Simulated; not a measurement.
# C2H6SSi: one molecule under many settings, part 2 of 2

Gaussian basis; the settings change from run to run. The steps go on from the part before.

**9. B2PLYP/aug-cc-pVDZ**

File in.yaml:

```yaml
crystal:
  periodic: [false, false, false]
  atoms:
    - {symbol: C, position_ang: [-0.270384, 1.268896, -0.696894]}
    - {symbol: C, position_ang: [-0.666285, 0.005104, -0.017446]}
    - {symbol: Si, position_ang: [0.655790, -1.175574, 0.654006]}
    - {symbol: S, position_ang: [-2.204440, -0.456286, 0.188295]}
    - {symbol: H, position_ang: [0.382317, 1.046012, -1.549357]}
    - {symbol: H, position_ang: [-1.137261, 1.836276, -1.036745]}
    - {symbol: H, position_ang: [0.331050, 1.884543, -0.017599]}
    - {symbol: H, position_ang: [0.566532, -2.454475, -0.092292]}
    - {symbol: H, position_ang: [0.406063, -1.403554, 2.097187]}
    - {symbol: H, position_ang: [2.019819, -0.602242, 0.473644]}
basis:
  gaussian: {orbitals: aug-cc-pVDZ}
hamiltonian: {xc: {name: B2PLYP}}
output: {forces: true}
```

Command:

```console
> dft run in.yaml --threads 2 --pin off --events-out ev --progress --plain --max-ram 4352MiB
```

Output:

```text
Functional definition: B2PLYP
  name "B2PLYP"
  cite "Grimme, J. Chem. Phys. 124, 034108 (2006) doi:10.1063/1.2148954"
  cite "Becke, Phys. Rev. A 38, 3098 (1988) doi:10.1103/PhysRevA.38.3098"
  cite "Lee, Yang & Parr, Phys. Rev. B 37, 785 (1988) doi:10.1103/PhysRevB.37.785"
  parameter a = 0.53
  parameter c = 0.27
  exchange = (1 - a)*b88_x + a*exact_x
  correlation = (1 - c)*lyp_c + c*(mp2_os + mp2_ss)
1538 factors; integrals over basis functions are off by at most 7.1e-4 eV
mean field evaluation 1: about -20865.0386 eV, gradient 4.3e1 eV
mean field evaluation 2: about -20865.0639 eV, gradient 4.3e1 eV
mean field evaluation 4: about -20869.5276 eV, gradient 8.4e0 eV
mean field evaluation 8: about -20869.7145 eV, gradient 3.3e-1 eV
mean field evaluation 16: about -20869.7150 eV, gradient 1.4e-4 eV
mean field -20869.71497718 eV, -766.9478794104 hartree, gradient 1.6e-6 eV, S^2 0.000000; 0 other end points of the search recorded, 0 dependent functions left out
12 core orbitals not correlated: weight in the atoms' cores, before any rotation towards them, 1.000 or more for the frozen orbitals, at most 0.000 for the correlated occupied ones
reference -20869.71519933 eV, -766.9478875743 hartree; 12, 12 occupied and 130, 130 virtual orbitals, 1538 factors
second order -18.21745948 eV of doubles, -0.00000000 eV of singles
the calculation of the forces begins
Total energy: -20874.63391339 eV, -767.1286469819 hartree
Atom 0 at    -0.270384     1.268896    -0.696894 Å, force     0.095935     0.237987    -0.126106 eV/Å
Atom 1 at    -0.666285     0.005104    -0.017446 Å, force     0.687253     0.109289    -0.034640 eV/Å
Atom 2 at     0.655790    -1.175574     0.654006 Å, force     0.293990    -0.211355     0.120046 eV/Å
Atom 3 at    -2.204440    -0.456286     0.188295 Å, force    -1.184909    -0.300337     0.128128 eV/Å
Atom 4 at     0.382317     1.046012    -1.549357 Å, force     0.117505    -0.042293    -0.173484 eV/Å
Atom 5 at    -1.137261     1.836276    -1.036745 Å, force    -0.175345     0.123734    -0.074064 eV/Å
Atom 6 at     0.331050     1.884543    -0.017599 Å, force     0.107124     0.126193     0.134648 eV/Å
Atom 7 at     0.566532    -2.454475    -0.092292 Å, force    -0.008779    -0.077551    -0.044463 eV/Å
Atom 8 at     0.406063    -1.403554     2.097187 Å, force    -0.017466    -0.013353     0.086472 eV/Å
Atom 9 at     2.019819    -0.602242     0.473644 Å, force     0.084693     0.047686    -0.016537 eV/Å
Dipole moment:     0.372392     0.216332    -0.105256 e Å
```

Wall time 21 s (2 threads of Intel Xeon Platinum 8259CL at 2.50GHz, shared host); peak memory 0.59 GiB.

Largest force 1.229 eV/Å, dipole 2.13 D.

**10. revPBE0/cc-pVTZ-DK**

Options: coordinates scaled by 0.92, density fitting with cc-pVTZ-jkfit, a grid of angular degree 11.

File in.yaml:

```yaml
crystal:
  periodic: [false, false, false]
  atoms:
    - {symbol: C, position_ang: [-0.248753, 1.167385, -0.641142]}
    - {symbol: C, position_ang: [-0.612982, 0.004695, -0.016050]}
    - {symbol: Si, position_ang: [0.603326, -1.081528, 0.601685]}
    - {symbol: S, position_ang: [-2.028085, -0.419783, 0.173232]}
    - {symbol: H, position_ang: [0.351732, 0.962331, -1.425409]}
    - {symbol: H, position_ang: [-1.046280, 1.689373, -0.953805]}
    - {symbol: H, position_ang: [0.304566, 1.733780, -0.016191]}
    - {symbol: H, position_ang: [0.521209, -2.258117, -0.084909]}
    - {symbol: H, position_ang: [0.373578, -1.291270, 1.929412]}
    - {symbol: H, position_ang: [1.858234, -0.554063, 0.435753]}
basis:
  gaussian: {orbitals: cc-pVTZ-DK, fitting: {mean_field: cc-pVTZ-jkfit}, final_grid: {core_spheres: 5, valence_spheres: 4, degree: 11}}
hamiltonian: {xc: {name: revPBE0}}
output: {forces: true}
```

The command is unchanged.

Output:

```text
Functional definition: revPBE0
  name "revPBE0"
  cite "Zhang & Yang, Phys. Rev. Lett. 80, 890 (1998) doi:10.1103/PhysRevLett.80.890"
  cite "Adamo & Barone, J. Chem. Phys. 110, 6158 (1999) doi:10.1063/1.478522"
  cite "Perdew, Burke & Ernzerhof, Phys. Rev. Lett. 77, 3865 (1996) doi:10.1103/PhysRevLett.77.3865"
  parameter a = 0.25
  parameter kappa = 1.245
  parameter beta = 0.06672455060314922
  exchange = (1 - a)*pbe_x(kappa = kappa, mu = beta*pi^2/3) + a*exact_x
  correlation = pbe_c(beta = beta)
580 factors; integrals over basis functions are off by at most 7.2e-1 eV
mean field evaluation 1: about -20917.0968 eV, gradient 6.4e1 eV
mean field evaluation 2: about -20904.4177 eV, gradient 9.1e1 eV
mean field evaluation 4: about -20926.2069 eV, gradient 6.0e0 eV
mean field evaluation 8: about -20926.2548 eV, gradient 9.8e-2 eV
mean field evaluation 16: about -20926.2549 eV, gradient 1.0e-4 eV
mean field -20926.25486844 eV, -769.0256820902 hartree, gradient 2.7e-5 eV, S^2 0.000000; 0 other end points of the search recorded, 0 dependent functions left out
the calculation of the forces begins
reference -20926.25488787 eV, -769.0256828043 hartree; 24, 24 occupied and 188, 188 virtual orbitals, 580 factors
Total energy: -20926.25488787 eV, -769.0256828043 hartree
Relativity: scalar
Atom 0 at    -0.248753     1.167385    -0.641142 Å, force     0.323049     1.376694    -0.747389 eV/Å
Atom 1 at    -0.612982     0.004695    -0.016050 Å, force     3.230744     0.372615    -0.063308 eV/Å
Atom 2 at     0.603326    -1.081528     0.601685 Å, force     0.873869    -0.767087     0.453368 eV/Å
Atom 3 at    -2.028085    -0.419783     0.173232 Å, force    -8.150595    -2.607617     1.175589 eV/Å
Atom 4 at     0.351732     0.962331    -1.425409 Å, force     2.310569    -0.564675    -2.846937 eV/Å
Atom 5 at    -1.046280     1.689373    -0.953805 Å, force    -2.991800     2.051683    -1.238944 eV/Å
Atom 6 at     0.304566     1.733780    -0.016191 Å, force     2.134393     2.163638     2.119019 eV/Å
Atom 7 at     0.521209    -2.258117    -0.084909 Å, force    -0.104953    -2.540725    -1.460439 eV/Å
Atom 8 at     0.373578    -1.291270     1.929412 Å, force    -0.398247    -0.505967     2.904446 eV/Å
Atom 9 at     1.858234    -0.554063     0.435753 Å, force     2.772971     1.021441    -0.295408 eV/Å
Dipole moment:     0.316379     0.241112    -0.120380 e Å
```

Run time: 3.4 s. Hardware: 2 threads of Intel Xeon Platinum 8259CL at 2.50GHz, shared host; peak memory 0.32 GiB.

Largest force 8.638 eV/Å, dipole 2.00 D.

**11. All runs side by side**

```csv
level,charge,multiplicity,geometry,functions,energy (eV),time
RPBE/def2-TZVPP,0,1,"relaxed, point charge",230,-20884.871,25 s
RPBE/6-31G*,-1,2,relaxed,80,-20881.657,2.3 s
revPBE/6-31++G**,0,1,"shaken, point charge",120,-20875.024,2.2 s
wB97M-V/cc-pVTZ,0,1,relaxed,212,-20883.046,14 s
wB97X/def2-mTZVPP,0,1,relaxed,122,-20884.161,7.5 s
wB97M-V/pcseg-2,0,1,relaxed,212,-20883.016,12 s
RPA/pcseg-2,0,1,relaxed,212,-20856.738,6.5 s
B2PLYP/aug-cc-pVDZ,0,1,relaxed,154,-20874.634,21 s
revPBE0/cc-pVTZ-DK,0,1,scaled,212,-20926.255,3.4 s
```

**12. What came out**

What follows sums up all 2 parts.

| quantity | value |
| --- | --- |
| runs | 9 |
| quickest | revPBE/6-31++G**, 2.2 s |
| slowest | RPBE/def2-TZVPP, 25 s |
| spread of total energies, same state and geometry | 27.4 eV |
| dipole, same state and geometry | 2.07 to 2.27 D |

What this shows: RPBE/def2-TZVPP took 11 times as long as revPBE/6-31++G**. The jobs differ in tasks and options as well as level. The totals spread over 27 eV; they can't be compared across methods or bases. At the PBE0-D4/def2-TZVP geometry and in the same state, runs without warnings or point charges leave forces up to 1.23 eV/Å (B2PLYP/aug-cc-pVDZ), against 8.6 eV/Å where the atoms were moved. At that geometry and state the dipole changes by 10 % between the lowest and highest value.
